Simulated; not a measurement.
# Ca: single points about a listed cell

How do energy, forces, pressure and gap of Ca change under random distortions, further strains and shifts, swapped elements, other functionals? Each case is one self-consistent run.

The COD cell was measured well above room temperature, so it is larger than a cold one.

Program: an electronic-structure code. Level of theory: DFT PBEsol, scalar-relativistic, plane waves, PAW. These are calculated values, not measurements.

1 further run of the same task is left out (set aside as unsound or not needed).

## (1) Starting point

It takes space group Im-3m (No. 229, cubic). The conventional cell has a = 4.480 Å, b = 4.480 Å, c = 4.480 Å, α = 90.00°, β = 90.00°, γ = 90.00°. Ca (site symmetry m-3m) has 8 Ca at 3.88 Å as nearest neighbours.

As a file:

```
Ca
1.0
    -2.24000    2.24000    2.24000
     2.24000   -2.24000    2.24000
     2.24000    2.24000   -2.24000
Ca
1
Direct
  0.00000 0.00000 0.00000
```

The structure comes from the Crystallography Open Database.

## (2) A random distortion, cell strained

Against the listed cell: strain xx, yy, zz, yz, xz, xy = +4.4, +4.3, +5.9, -0.2, +0.1, +0.4 %.

input.yaml

```yaml
crystal:
  lattice:
    - [-2.3268224, 2.3220064, 2.3643648]
    - [2.3330496, -2.3291296, 2.3777152]
    - [2.346176, 2.3484832, -2.371488]
  atoms:
    - { symbol: Ca, position: [0.0, 0.0, 0.0] }
basis:
  ecutwfc: 420
kpoints:
  mp_grid: { grid: [12, 12, 12] }
hamiltonian:
  xc: pbesol
scf:
  occupations: { method: gaussian, width: 0.1 }
output:
  forces: true
  stress: true
  eigenvalues: true
```

Launch:

```console
> dft run input.yaml --threads 1 --pin off --max-ram 1331MiB --backend cpu --events-out ev --progress --plain --runs-dir out
```

Log (excerpt; [...] marks lines left out):

```text
Warning: RAYON_NUM_THREADS=1 ignored (pool sized by the plan → 1); use --threads N
[...]
Pseudopotentials: kind: paw
Pseudopotential: Ca, paw, valence charge 10, recommended cutoff 420 eV (normal), Ca.paw
Functional definition: PBEsol
[...]
Crystal: 1 atoms, lattice volume = 51.816 Å³
Basis set: ecut = 420 eV, 987 PW (Γ), exchange–correlation on 60×60×60 points (8 copies of the dense FFT grid, shifted against one another)
Bands: 9, of which v1, the nominal top of the filled ones, is band 5 counted from 1 (4 counted from 0)
Symmetry: 2 space group operations
Space group: P-1 (ITA 2), of the structure as read, at distance tolerance 3.7e-5 Å
k-points: 868 of 1728
[...]
SCF iter   1: F=—  HF=-1793.598041 eV  |F-HF|=—  |Δ(HF+E_count)|=         —  Δρ=2.09e-3  dr2=2.69e-3  ethr=1.77e-3  ⟨swp⟩=5.7  Hψ=62981  notcnv=0
[...]
SCF iter   6: F=-1793.597029 eV  HF=-1793.597029 eV  |F-HF|=4.89e-10  |Δ(HF+E_count)|=   2.23e-8  Δρ=1.24e-6  dr2=7.16e-10  ethr=1.00e-9  ⟨swp⟩=5.0  Hψ=39373  notcnv=0
[...]
SCF converged after 6 iterations
Free energy (F): -1793.597029 eV
[...]
E sigma→0 (E₀):  -1793.592846 eV
Entropy (-TS):   -0.008365 eV (-8.365 meV/atom)
Fermi energy:    3.629677 eV
[...]
--- Forces (eV/Å), atoms counted from 1 ---
  atom   1  Ca     0.00000000     0.00000000     0.00000000
[...]
--- Stress (GPa, compression-positive) ---
       -2.896890      -0.068341      -0.022878
       -0.068341      -2.895261       0.025928
       -0.022878       0.025928      -2.896053
  P = ⅓ Tr σ = -2.8961 GPa (-28.961 kbar)
--- Band table (eV; the first three rows and the last of 868) ---
  k-point 0: bands = ["-38.7784", "-19.7826", "-19.7822", "-19.7821", "-0.0746", "5.5680", "5.6109", "5.6422", "6.4314"]
[...]
```

It took 45 s on 1 thread of an x86-64 CPU, shared host; peak memory 0.68 GiB.

## (3) A change within a subgroup

The change: strain xx, yy, zz, yz, xz, xy = -1.7, -7.7, -1.7, +0.0, +0.0, +0.0 %.

Edit input.yaml of step 2 so:

```diff
@@ -2,5 +2,5 @@
   lattice:
-    - [-2.3268224, 2.3220064, 2.3643648]
-    - [2.3330496, -2.3291296, 2.3777152]
-    - [2.346176, 2.3484832, -2.371488]
+    - [-2.2014272, 2.0670272, 2.2014272]
+    - [2.2014272, -2.0670272, 2.2014272]
+    - [2.2014272, 2.0670272, -2.2014272]
   atoms:
```

Launch:

```console
> dft run input.yaml --threads 1 --pin off --max-ram 1331MiB --backend cpu --events-out ev --progress --plain --runs-dir out
```

Log (excerpt; [...] marks lines left out):

```text
Warning: RAYON_NUM_THREADS=1 ignored (pool sized by the plan → 1); use --threads N
[...]
[... 3 set-up lines as earlier in the session ...]
[...]
Crystal: 1 atoms, lattice volume = 40.070 Å³
Basis set: ecut = 420 eV, 767 PW (Γ), exchange–correlation on 50×50×50 points (8 copies of the dense FFT grid, shifted against one another)
Bands: 9, of which v1, the nominal top of the filled ones, is band 5 counted from 1 (4 counted from 0)
Symmetry: 16 space group operations
Space group: I4/mmm (ITA 139), of the structure as read, at distance tolerance 3.4e-5 Å
k-points: 163 of 1728
[...]
SCF iter   1: F=—  HF=-1793.720223 eV  |F-HF|=—  |Δ(HF+E_count)|=         —  Δρ=2.54e-3  dr2=2.56e-3  ethr=1.77e-3  ⟨swp⟩=6.0  Hψ=12203  notcnv=0
[...]
SCF iter   6: F=-1793.719402 eV  HF=-1793.719402 eV  |F-HF|=3.40e-10  |Δ(HF+E_count)|=   8.64e-9  Δρ=1.33e-6  dr2=4.64e-10  ethr=2.45e-10  ⟨swp⟩=2.0  Hψ=4753  notcnv=0
[...]
SCF converged after 6 iterations
Free energy (F): -1793.719402 eV
[...]
E sigma→0 (E₀):  -1793.715283 eV
Entropy (-TS):   -0.008236 eV (-8.236 meV/atom)
Fermi energy:    5.302111 eV
[...]
--- Forces (eV/Å), atoms counted from 1 ---
  atom   1  Ca     0.00000000    -0.00000000     0.00000000
[...]
--- Stress (GPa, compression-positive) ---
        0.143828      -0.000000      -0.000000
       -0.000000       0.121103       0.000000
       -0.000000       0.000000       0.143828
  P = ⅓ Tr σ = 0.1363 GPa (1.363 kbar)
--- Band table (eV; the first three rows and the last of 163) ---
  k-point 0: bands = ["-36.4800", "-17.4745", "-17.4604", "-17.4604", "1.1212", "7.4479", "7.7620", "7.7620", "8.5511"]
[...]
```

It took 7.1 s on 1 thread of an x86-64 CPU, shared host; peak memory 0.35 GiB.

## (4) One element swapped, cell strained: Ca → Ba, first probe

What differs from the listed cell: Ba takes all sites of Ca, and lengths are scaled by 1.133 as a first guess of the size; strain xx, yy, zz, yz, xz, xy = +0.2, +0.2, +0.2, +0.0, +0.0, +0.0 %.

input.yaml

```yaml
crystal:
  lattice:
    - [-2.5433252473, 2.5433252473, 2.5433252473]
    - [2.5433252473, -2.5433252473, 2.5433252473]
    - [2.5433252473, 2.5433252473, -2.5433252473]
  atoms:
    - { symbol: Ba, position: [0.0, 0.0, 0.0] }
basis:
  ecutwfc: 420
kpoints:
  mp_grid: { grid: [6, 6, 6] }
hamiltonian:
  xc: pbesol
scf:
  occupations: { method: gaussian, width: 0.1 }
output:
  forces: true
  stress: true
  eigenvalues: true
```

Launch:

```console
> dft run input.yaml --threads 1 --pin off --max-ram 1331MiB --backend cpu --events-out ev --progress --plain --runs-dir out
```

Log (excerpt; [...] marks lines left out):

```text
Warning: RAYON_NUM_THREADS=1 ignored (pool sized by the plan → 1); use --threads N
[...]
[... 1 set-up line as earlier in the session ...]
Pseudopotential: Ba, paw, valence charge 10, recommended cutoff 420 eV (normal), Ba.paw
[... 1 set-up line as earlier in the session ...]
[...]
Crystal: 1 atoms, lattice volume = 65.806 Å³
Basis set: ecut = 420 eV, 1289 PW (Γ), exchange–correlation on 60×60×60 points (8 copies of the dense FFT grid, shifted against one another)
Bands: 9, of which v1, the nominal top of the filled ones, is band 5 counted from 1 (4 counted from 0)
Symmetry: 48 space group operations
Space group: Im-3m (ITA 229), of the structure as read, at distance tolerance 4.0e-5 Å
k-points: 16 of 216
[...]
SCF iter   1: F=—  HF=-5862.581656 eV  |F-HF|=—  |Δ(HF+E_count)|=         —  Δρ=1.58e-3  dr2=1.53e-3  ethr=1.77e-3  ⟨swp⟩=7.1  Hψ=1353  notcnv=0
[...]
SCF iter   6: F=-5862.581647 eV  HF=-5862.581647 eV  |F-HF|=2.91e-11  |Δ(HF+E_count)|=  4.78e-10  Δρ=2.80e-7  dr2=6.69e-11  ethr=1.64e-11  ⟨swp⟩=2.2  Hψ=537  notcnv=0
[...]
SCF converged after 6 iterations
Free energy (F): -5862.581647 eV
[...]
E sigma→0 (E₀):  -5862.577764 eV
Entropy (-TS):   -0.007766 eV (-7.766 meV/atom)
Fermi energy:    5.425654 eV
[...]
--- Forces (eV/Å), atoms counted from 1 ---
  atom   1  Ba     0.00000000    -0.00000000     0.00000000
[...]
--- Stress (GPa, compression-positive) ---
       -0.866422      -0.000000       0.000000
       -0.000000      -0.866422      -0.000000
       -0.000000      -0.000000      -0.866422
  P = ⅓ Tr σ = -0.8664 GPa (-8.664 kbar)
--- Band table (eV; the first three rows and the last of 16) ---
  k-point 0: bands = ["-23.5300", "-8.4776", "-8.4776", "-8.4776", "2.6685", "7.1759", "7.1759", "7.1759", "8.5491"]
[...]
```

Run time: 2.4 s. Hardware: 1 thread of an x86-64 CPU, shared host; peak memory 0.31 GiB.

## (5) One element swapped, cell strained: Ca → Ba

Edit input.yaml of step 4 so:

```diff
@@ -10,3 +10,3 @@
 kpoints:
-  mp_grid: { grid: [6, 6, 6] }
+  mp_grid: { grid: [12, 12, 12] }
 hamiltonian:
@@ -19 +19,2 @@
   eigenvalues: true
+  populations: true
```

Launch:

```console
> dft run input.yaml --threads 1 --pin off --max-ram 1331MiB --backend cpu --events-out ev --progress --plain --runs-dir out
```

Log (excerpt; [...] marks lines left out):

```text
Warning: RAYON_NUM_THREADS=1 ignored (pool sized by the plan → 1); use --threads N
[...]
[... 3 set-up lines as earlier in the session ...]
[...]
Crystal: 1 atoms, lattice volume = 65.806 Å³
Basis set: ecut = 420 eV, 1289 PW (Γ), exchange–correlation on 60×60×60 points (8 copies of the dense FFT grid, shifted against one another)
Bands: 9, of which v1, the nominal top of the filled ones, is band 5 counted from 1 (4 counted from 0)
[... 2 set-up lines as earlier in the session ...]
k-points: 72 of 1728
[...]
SCF iter   1: F=—  HF=-5862.587637 eV  |F-HF|=—  |Δ(HF+E_count)|=         —  Δρ=1.55e-3  dr2=1.36e-3  ethr=1.77e-3  ⟨swp⟩=7.5  Hψ=6345  notcnv=0
[...]
SCF iter   6: F=-5862.587823 eV  HF=-5862.587823 eV  |F-HF|=8.66e-10  |Δ(HF+E_count)|=   3.06e-8  Δρ=1.26e-6  dr2=1.33e-9  ethr=3.10e-10  ⟨swp⟩=3.0  Hψ=2473  notcnv=0
[...]
SCF converged after 6 iterations
Free energy (F): -5862.587823 eV
[...]
E sigma→0 (E₀):  -5862.584688 eV
Entropy (-TS):   -0.006270 eV (-6.270 meV/atom)
Fermi energy:    5.400365 eV
[...]
--- Forces (eV/Å), atoms counted from 1 ---
  atom   1  Ba     0.00000000    -0.00000000     0.00000000
[...]
--- Stress (GPa, compression-positive) ---
       -0.952289      -0.000000      -0.000000
       -0.000000      -0.952289      -0.000000
       -0.000000      -0.000000      -0.952289
  P = ⅓ Tr σ = -0.9523 GPa (-9.523 kbar)
--- Band table (eV; the first three rows and the last of 72) ---
  k-point 0: bands = ["-23.5255", "-8.4733", "-8.4733", "-8.4733", "2.6686", "7.1769", "7.1769", "7.1769", "8.5518"]
[...]
--- Löwdin populations: 1 site ---
  site symbol       q [e]
     0     Ba      9.4359
  spilling = 0.056410 (of n_electrons = 10.000000)
```

Run time: 7.9 s. Hardware: 1 thread of an x86-64 CPU, shared host; peak memory 0.35 GiB.

Per atom:

```
atom  Löwdin electrons
 Ba1              9.44
```

The Löwdin counts miss 0.56 of the 10 electrons, which the atomic orbitals do not span, so they are no charges.

## (6) Another functional, on a distorted cell: r2SCAN

The change: strain xx, yy, zz, yz, xz, xy = +1.0, +1.0, +1.0, +0.0, +0.0, +0.0 %.

input.yaml

```yaml
crystal:
  lattice:
    - [-2.2623104, 2.2623104, 2.2623104]
    - [2.2623104, -2.2623104, 2.2623104]
    - [2.2623104, 2.2623104, -2.2623104]
  atoms:
    - { symbol: Ca, position: [0.0, 0.0, 0.0] }
basis:
  ecutwfc: 500
kpoints:
  mp_grid: { grid: [14, 14, 14] }
hamiltonian:
  xc: r2scan
scf:
  occupations: { method: gaussian, width: 0.1 }
output:
  forces: true
  stress: true
  eigenvalues: true
  populations: true
```

Launch:

```console
> dft run input.yaml --threads 1 --pin off --max-ram 1331MiB --backend cpu --events-out ev --progress --plain --runs-dir out
```

Log (excerpt; [...] marks lines left out):

```text
Warning: RAYON_NUM_THREADS=1 ignored (pool sized by the plan → 1); use --threads N
[...]
[... 1 set-up line as earlier in the session ...]
Pseudopotential: Ca, paw, valence charge 10, recommended cutoff 500 eV (meta_gga), Ca.paw
Functional definition: r2SCAN
[...]
Crystal: 1 atoms, lattice volume = 46.314 Å³
Basis set: ecut = 500 eV, 1205 PW (Γ), exchange–correlation on 120×120×120 points (64 copies of the dense FFT grid, shifted against one another)
Bands: 9, of which v1, the nominal top of the filled ones, is band 5 counted from 1 (4 counted from 0)
[... 1 set-up line as earlier in the session ...]
Space group: Im-3m (ITA 229), of the structure as read, at distance tolerance 3.6e-5 Å
k-points: 104 of 2744
[...]
SCF iter   1: F=—  HF=-1821.638938 eV  |F-HF|=—  |Δ(HF+E_count)|=         —  Δρ=4.62e-3  dr2=1.17e-2  dr2_τ=9.86e-4  ethr=1.77e-3  ⟨swp⟩=5.9  Hψ=7671  notcnv=0
[...]
SCF iter   6: F=-1821.650787 eV  HF=-1821.650787 eV  |F-HF|=3.87e-9  |Δ(HF+E_count)|=   3.08e-7  Δρ=3.11e-6  dr2=4.18e-9  dr2_τ=4.54e-10  ethr=1.00e-9  ⟨swp⟩=5.1  Hψ=4910  notcnv=0
[...]
SCF converged after 6 iterations
Free energy (F): -1821.650787 eV
[...]
E sigma→0 (E₀):  -1821.647095 eV
Entropy (-TS):   -0.007383 eV (-7.383 meV/atom)
Fermi energy:    4.388275 eV
[...]
--- Forces (eV/Å), atoms counted from 1 ---
  atom   1  Ca     0.00000000    -0.00000000    -0.00000000
[...]
--- Stress (GPa, compression-positive) ---
       -1.071694       0.000000       0.000000
        0.000000      -1.071694      -0.000000
        0.000000       0.000000      -1.071694
  P = ⅓ Tr σ = -1.0717 GPa (-10.717 kbar)
--- Band table (eV; the first three rows and the last of 104) ---
  k-point 0: bands = ["-39.6857", "-19.7155", "-19.7155", "-19.7155", "0.2356", "6.9128", "6.9128", "6.9128", "7.9129"]
[...]
--- Löwdin populations: 1 site ---
  site symbol       q [e]
     0     Ca      9.4560
  spilling = 0.054404 (of n_electrons = 10.000000)
```

Run time: 13 s. Hardware: 1 thread of an x86-64 CPU, shared host; peak memory 0.46 GiB.

By site:

```
atom  Löwdin electrons
 Ca1              9.46
```

The Löwdin counts miss 0.54 of the 10 electrons, which the atomic orbitals do not span, so they are no charges.

[end of part 1 of 2]
